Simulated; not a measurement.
# Pb: one cell under several functionals, part 2 of 2

Aim: hold the geometry of Pb and change the functional (LDA, PBEsol, r²SCAN), with LAPW and PAW, to see how pressure and electronic structure move. Some runs scale the volume too.

Several functionals; a database cell (COD). The steps go on from the part before.

**7. PBEsol, PAW**

The COD entry's cell or inner coordinates are ideal or old and differ from later refinements, so a difference from it is no clean test against experiment.

The input, input.yaml:

```yaml
crystal:
  lattice:
    - [0.0, 2.4698, 2.4698]
    - [2.4698, 0.0, 2.4698]
    - [2.4698, 2.4698, 0.0]
  atoms:
    - { symbol: Pb, position: [0.0, 0.0, 0.0] }
kpoints:
  mp_grid: { grid: [13, 13, 13] }
  band_path:
    path:
      - [0.0, 0.0, 0.0]
      - [0.5, 0.0, 0.5]
      - [0.625, 0.25, 0.625]
      - [0.375, 0.375, 0.75]
      - [0.0, 0.0, 0.0]
      - [0.5, 0.5, 0.5]
      - [0.5, 0.25, 0.75]
      - [0.5, 0.0, 0.5]
    npoints: 5
scf:
  occupations: { method: fermi_dirac, width: 0.08 }
hamiltonian:
  xc: pbesol
  pseudopotentials: { kind: paw }
output:
  forces: true
  stress: true
  eigenvalues: true
  efg: { contact_densities: true }
```

Command:

```console
$ dft run input.yaml --threads 1 --pin off --max-ram 2048MiB --backend cpu --events-out ev --progress --plain --runs-dir out
```

Output, shortened:

```text
Pb: output.efg is read without spin–orbit coupling, which moves field gradients at and beside such atoms by some per cent and up to a factor of two; PAW files take it under magnetization.noncollinear and magnetization.spin_orbit
[...]
Pseudopotentials: kind: paw
Pseudopotential: Pb, paw, valence charge 14, recommended cutoff 420 eV (normal)
Functional definition: PBEsol
[...]
Crystal: 1 atoms, lattice volume = 30.131 Å³
Basis set: ecut = 420 eV, 609 PW (Γ), exchange–correlation on 48×48×48 points (8 copies of the dense FFT grid, shifted against one another)
Bands: 11, of which v1, the nominal top of the filled ones, is band 7 counted from 1 (6 counted from 0)
Symmetry: 48 space group operations
Space group: Fm-3m (ITA 225), of the structure as read, at distance tolerance 3.1e-5 Å
k-points: 84 of 2197
[...]
NSCF: frozen V_eff on 36 k-points
SCF converged after 6 iterations
Free energy (F): -11754.948327 eV
[...]
E sigma→0 (E₀):  -11754.942453 eV
Entropy (-TS):   -0.011747 eV (-11.747 meV/atom)
Fermi energy:    10.949083 eV
[...]
--- Forces (eV/Å), atoms counted from 1 ---
  atom   1  Pb    -0.00000000    -0.00000000     0.00000000
[...]
--- Stress (GPa, compression-positive) ---
       -0.154733      -0.000000       0.000000
        0.000000      -0.154733       0.000000
        0.000000       0.000000      -0.154733
  P = ⅓ Tr σ = -0.1547 GPa (-1.547 kbar)
--- PAW observables at the nuclei: V_zz in 10²¹ V/m², potentials from the cell's mean, atoms counted from 1 ---
  atom   1  Pb V_zz =    +0.000000   η = 0.0000   by run symmetry: forbidden
            electrostatic potential = -17482.103320 V   contact ρ = 16511737.913401 e/Å³
--- Band table (eV; the first three rows and the last of 84) ---
  k-point 0: bands = ["-6.1283", "-6.1283", "-6.1283", "-5.9839", "-5.9839", "-0.9233", "18.3437", "18.3437", "18.3437", "20.6257", "22.2780"]
[...]
```

Wall time 1.7 s (1 thread of AMD EPYC 9R45 (Zen 5), shared host); peak memory 0.42 GiB.

Read from it: pressure -0.15 GPa; no gap.

**8. PBEsol, LAPW, volume × 1.04**

The input, input.yaml:

```yaml
crystal:
  lattice:
    - [0.0, 2.5023010956, 2.5023010956]
    - [2.5023010956, 0.0, 2.5023010956]
    - [2.5023010956, 2.5023010956, 0.0]
  atoms:
    - { symbol: Pb, position: [0.0, 0.0, 0.0] }
kpoints:
  mp_grid: { grid: [13, 13, 13] }
scf:
  occupations: { method: fermi_dirac, width: 0.08 }
hamiltonian:
  xc: pbesol
  pseudopotentials: { kind: all_electron, lapw: { basis_error: 0.00025 } }
output:
  forces: true
  stress: true
  eigenvalues: true
```

Command:

```console
$ dft run input.yaml --threads 1 --pin off --max-ram 2048MiB --backend cpu --events-out ev --progress --plain --runs-dir out
```

Output, shortened:

```text
LAPW: plane waves up to 6.778 Å⁻¹, error target 2.5e-4 eV per atom; small_component_spin mean_spin; Pb in spheres of 1.769 Å, 36 of its electrons in bands, Dirac shells []
[...]
[... 3 set-up lines as earlier in the session ...]
[...]
Crystal: 1 atoms, lattice volume = 31.336 Å³
Basis set: ecut = 175.02461956031377 eV, 169 PW (Γ), exchange–correlation at level 2
Bands: 22, of which v1, the nominal top of the filled ones, is band 18 counted from 1 (17 counted from 0)
[... 1 set-up line as earlier in the session ...]
Space group: Fm-3m (ITA 225), of the structure as read, at distance tolerance 3.2e-5 Å
k-points: 84 of 2197
[...]
SCF iter   1: F=—  HF=-567915.172560 eV  |F-HF|=—  |Δ(HF+E_count)|=         —  Δρ=3.46e-3  dr2=2.87e-3  ethr=7.90e-6  ⟨swp⟩=3.9  Hψ=12343  notcnv=0
[...]
SCF iter   8: F=-567915.159136 eV  HF=-567915.159136 eV  |F-HF|=1.63e-9  |Δ(HF+E_count)|=   9.20e-9  Δρ=4.57e-6  dr2=1.04e-8  ethr=3.13e-10  ⟨swp⟩=2.0  Hψ=5471  notcnv=0
[...]
SCF converged after 8 iterations
Free energy (F): -567915.159136 eV
[...]
E sigma→0 (E₀):  -567915.153037 eV
Entropy (-TS):   -0.012197 eV (-12.197 meV/atom)
Fermi energy:    14.905066 eV
[...]
--- Forces (eV/Å), atoms counted from 1 ---
  atom   1  Pb    -0.00000000     0.00000000     0.00000000
[...]
--- Stress (GPa, compression-positive) ---
       -1.782462      -0.000000       0.000000
       -0.000000      -1.782462       0.000000
        0.000000       0.000000      -1.782462
  P = ⅓ Tr σ = -1.7825 GPa (-17.825 kbar)
--- Band table (eV; the first three rows and the last of 84) ---
  k-point 0: bands = ["-124.7608", "-113.8162", "-113.8162", "-113.8162", "-113.8160", "-113.8160", "-113.8160", "-113.8157", "-66.5407", "-66.5407", "-66.5407", "-2.1315", "-2.1315", "-2.1315", "-2.0037", "-2.0037", "3.3120", "22.0086", "22.0086", "22.0086", "24.5709", "25.7632"]
[...]
```

Run time: 3.7 s. Hardware: 1 thread of AMD EPYC 9R45 (Zen 5), shared host; peak memory 0.35 GiB.

This run gives: pressure -1.78 GPa; no gap.

**9. PBEsol, PAW, volume × 1.04**

input.yaml, as its differences from that of step 8:

```diff
@@ -13,3 +13,3 @@
   xc: pbesol
-  pseudopotentials: { kind: all_electron, lapw: { basis_error: 0.00025 } }
+  pseudopotentials: { kind: paw }
 output:
@@ -18 +18,6 @@
   eigenvalues: true
+  efg: { contact_densities: true }
+  write_density: true
+  write_potential: true
+  elf: true
+  volumetric_format: npy
```

Command:

```console
$ dft run input.yaml --threads 1 --pin off --max-ram 2048MiB --backend cpu --events-out ev --progress --plain --runs-dir out
```

Output, shortened:

```text
Pb: output.efg is read without spin–orbit coupling, which moves field gradients at and beside such atoms by some per cent and up to a factor of two; PAW files take it under magnetization.noncollinear and magnetization.spin_orbit
[...]
[... 3 set-up lines as earlier in the session ...]
[...]
Crystal: 1 atoms, lattice volume = 31.336 Å³
Basis set: ecut = 420 eV, 609 PW (Γ), exchange–correlation on 48×48×48 points (8 copies of the dense FFT grid, shifted against one another)
Bands: 11, of which v1, the nominal top of the filled ones, is band 7 counted from 1 (6 counted from 0)
[... 2 set-up lines as earlier in the session ...]
k-points: 84 of 2197
[...]
SCF converged after 6 iterations
Free energy (F): -11754.940775 eV
[...]
E sigma→0 (E₀):  -11754.934677 eV
Entropy (-TS):   -0.012198 eV (-12.198 meV/atom)
Fermi energy:    10.359371 eV
[...]
--- Forces (eV/Å), atoms counted from 1 ---
  atom   1  Pb    -0.00000000     0.00000000     0.00000000
[...]
--- Stress (GPa, compression-positive) ---
       -1.788834      -0.000000      -0.000000
        0.000000      -1.788834      -0.000000
        0.000000       0.000000      -1.788834
  P = ⅓ Tr σ = -1.7888 GPa (-17.888 kbar)
--- PAW observables at the nuclei: V_zz in 10²¹ V/m², potentials from the cell's mean, atoms counted from 1 ---
  atom   1  Pb V_zz =    -0.000000   η = 0.0000   by run symmetry: forbidden
            electrostatic potential = -17481.339760 V   contact ρ = 16511743.053458 e/Å³
--- Band table (eV; the first three rows and the last of 84) ---
  k-point 0: bands = ["-6.6744", "-6.6744", "-6.6744", "-6.5466", "-6.5466", "-1.2338", "17.4636", "17.4636", "17.4636", "20.0260", "21.2067"]
[...]
```

Wall time 1.6 s (1 thread of AMD EPYC 9R45 (Zen 5), shared host); peak memory 0.43 GiB.

Read from it: pressure -1.79 GPa; no gap.

**10. r²SCAN, LAPW**

The input, input.yaml:

```yaml
crystal:
  lattice:
    - [0.0, 2.4698, 2.4698]
    - [2.4698, 0.0, 2.4698]
    - [2.4698, 2.4698, 0.0]
  atoms:
    - { symbol: Pb, position: [0.0, 0.0, 0.0] }
kpoints:
  mp_grid: { grid: [13, 13, 13] }
  band_path:
    path:
      - [0.0, 0.0, 0.0]
      - [0.5, 0.0, 0.5]
      - [0.625, 0.25, 0.625]
      - [0.375, 0.375, 0.75]
      - [0.0, 0.0, 0.0]
      - [0.5, 0.5, 0.5]
      - [0.5, 0.25, 0.75]
      - [0.5, 0.0, 0.5]
    npoints: 5
scf:
  occupations: { method: fermi_dirac, width: 0.08 }
hamiltonian:
  xc: r2scan
  pseudopotentials: { kind: all_electron, lapw: { basis_error: 0.00025 } }
output:
  forces: true
  stress: true
  eigenvalues: true
```

Command:

```console
$ dft run input.yaml --threads 1 --pin off --max-ram 2048MiB --backend cpu --events-out ev --progress --plain --runs-dir out
```

Output, shortened:

```text
LAPW: plane waves up to 6.889 Å⁻¹, error target 2.5e-4 eV per atom; small_component_spin mean_spin; Pb in spheres of 1.746 Å, 36 of its electrons in bands, Dirac shells []
[...]
[... 2 set-up lines as earlier in the session ...]
Functional definition: r2SCAN
[...]
Crystal: 1 atoms, lattice volume = 30.131 Å³
Basis set: ecut = 180.84121730750067 eV, 169 PW (Γ), exchange–correlation at level 3
Bands: 22, of which v1, the nominal top of the filled ones, is band 18 counted from 1 (17 counted from 0)
[... 2 set-up lines as earlier in the session ...]
k-points: 84 of 2197
[...]
SCF iter   1: F=—  HF=-568134.283079 eV  |F-HF|=—  |Δ(HF+E_count)|=         —  Δρ=2.79e-3  dr2=2.04e-3  dr2_τ=5.44e-1  ethr=5.62e-6  ⟨swp⟩=3.9  Hψ=12548  notcnv=0
[...]
the basis was enlarged: its passes take 2.2 MiB over the memory plan, 1 of 1 planned eigensolver slots
[...]
SCF iter   9: F=-568134.285781 eV  HF=-568134.285781 eV  |F-HF|=3.26e-9  |Δ(HF+E_count)|=   2.12e-8  Δρ=2.73e-6  dr2=1.82e-9  dr2_τ=1.66e-8  ethr=1.08e-10  ⟨swp⟩=3.0  Hψ=5640  notcnv=0
[...]
NSCF: frozen V_eff on 36 k-points
SCF converged after 9 iterations
Free energy (F): -568134.285781 eV
[...]
E sigma→0 (E₀):  -568134.280269 eV
Entropy (-TS):   -0.011025 eV (-11.025 meV/atom)
Fermi energy:    15.832289 eV
[...]
--- Forces (eV/Å), atoms counted from 1 ---
  atom   1  Pb     0.00000000     0.00000000     0.00000000
[...]
--- Stress (GPa, compression-positive) ---
        1.579276      -0.000000      -0.000000
       -0.000000       1.579276      -0.000000
       -0.000000      -0.000000       1.579276
  P = ⅓ Tr σ = 1.5793 GPa (15.793 kbar)
--- Band table (eV; the first three rows and the last of 84) ---
[... band rows left out ...]
[...]
```

Wall time 5.6 s (1 thread of AMD EPYC 9R45 (Zen 5), shared host); peak memory 0.41 GiB.

Result: pressure 1.58 GPa; no gap.

**11. r²SCAN, PAW**

input.yaml, as its differences from that of step 10:

```diff
@@ -24,3 +24,3 @@
   xc: r2scan
-  pseudopotentials: { kind: all_electron, lapw: { basis_error: 0.00025 } }
+  pseudopotentials: { kind: paw }
 output:
@@ -29 +29,2 @@
   eigenvalues: true
+  efg: { contact_densities: true }
```

Command:

```console
$ dft run input.yaml --threads 1 --pin off --max-ram 2048MiB --backend cpu --events-out ev --progress --plain --runs-dir out
```

Output, shortened:

```text
Pb: output.efg is read without spin–orbit coupling, which moves field gradients at and beside such atoms by some per cent and up to a factor of two; PAW files take it under magnetization.noncollinear and magnetization.spin_orbit
[...]
[... 1 set-up line as earlier in the session ...]
Pseudopotential: Pb, paw, valence charge 14, recommended cutoff 500 eV (meta_gga)
[... 1 set-up line as earlier in the session ...]
[...]
Crystal: 1 atoms, lattice volume = 30.131 Å³
Basis set: ecut = 500 eV, 749 PW (Γ), exchange–correlation on 108×108×108 points (64 copies of the dense FFT grid, shifted against one another)
Bands: 11, of which v1, the nominal top of the filled ones, is band 7 counted from 1 (6 counted from 0)
[... 2 set-up lines as earlier in the session ...]
k-points: 84 of 2197
[...]
NSCF: frozen V_eff on 36 k-points
SCF converged after 6 iterations
Free energy (F): -11920.855432 eV
[...]
E sigma→0 (E₀):  -11920.849919 eV
Entropy (-TS):   -0.011026 eV (-11.026 meV/atom)
Fermi energy:    11.096435 eV
[...]
--- Forces (eV/Å), atoms counted from 1 ---
  atom   1  Pb    -0.00000000    -0.00000000     0.00000000
[...]
--- Stress (GPa, compression-positive) ---
        1.571048      -0.000000       0.000000
       -0.000000       1.571048       0.000000
        0.000000      -0.000000       1.571048
  P = ⅓ Tr σ = 1.5710 GPa (15.710 kbar)
--- PAW observables at the nuclei: V_zz in 10²¹ V/m², potentials from the cell's mean, atoms counted from 1 ---
  atom   1  Pb V_zz =    -0.000000   η = 0.0000   by run symmetry: forbidden
            electrostatic potential = -17482.812318 V   contact ρ = 16525410.218650 e/Å³
--- Band table (eV; the first three rows and the last of 84) ---
  k-point 0: bands = ["-6.7815", "-6.7815", "-6.7815", "-6.6323", "-6.6323", "-1.3407", "18.7854", "18.7854", "18.7854", "21.3377", "23.3993"]
[...]
```

Run time: 2.7 s. Hardware: 1 thread of AMD EPYC 9R45 (Zen 5), shared host; peak memory 0.49 GiB.

Result: pressure 1.57 GPa; no gap.

**12. Comparison**

| run | pressure (GPa) | SCF cycles, by the record's count |
| --- | --- | --- |
| LDA, LAPW | -1.70 | 7 |
| LDA, PAW | -1.71 | 6 |
| LDA, LAPW, volume × 0.96 | 0.24 | 7 |
| LDA, PAW, volume × 0.96 | 0.24 | 6 |
| PBEsol, LAPW | -0.15 | 7 |
| PBEsol, PAW | -0.15 | 6 |
| PBEsol, LAPW, volume × 1.04 | -1.78 | 8 |
| PBEsol, PAW, volume × 1.04 | -1.79 | 6 |
| r²SCAN, LAPW | 1.58 | 9 |
| r²SCAN, PAW | 1.57 | 6 |

**13. Summary of results**

This closing draws on all 2 parts.

| quantity | value |
| --- | --- |
| pressure, LDA (LAPW) | -1.70 GPa |
| pressure, PBEsol (LAPW) | -0.15 GPa |
| pressure, r²SCAN (LAPW) | 1.58 GPa |
| pressure, LDA, LAPW, volume × 0.96 | 0.24 GPa |
| pressure, PBEsol, LAPW, volume × 1.04 | -1.78 GPa |

What this shows: LAPW pressures run LDA (-1.7 GPa) < PBEsol (-0.1 GPa) < r²SCAN (1.6 GPa); a lower pressure means a smaller equilibrium volume. A straight line through the two LDA volumes puts zero pressure near 29.08 Å³/atom. A straight line through the two PBEsol volumes puts zero pressure near 30.02 Å³/atom. Over the pairs set side by side here (LDA, LDA, PBEsol, PBEsol, r²SCAN), PAW stays within 0.01 GPa of LAPW. Spin-orbit coupling is left out, though the cell holds Pb; in elements this heavy it can shift bands and gaps by tenths of an eV.
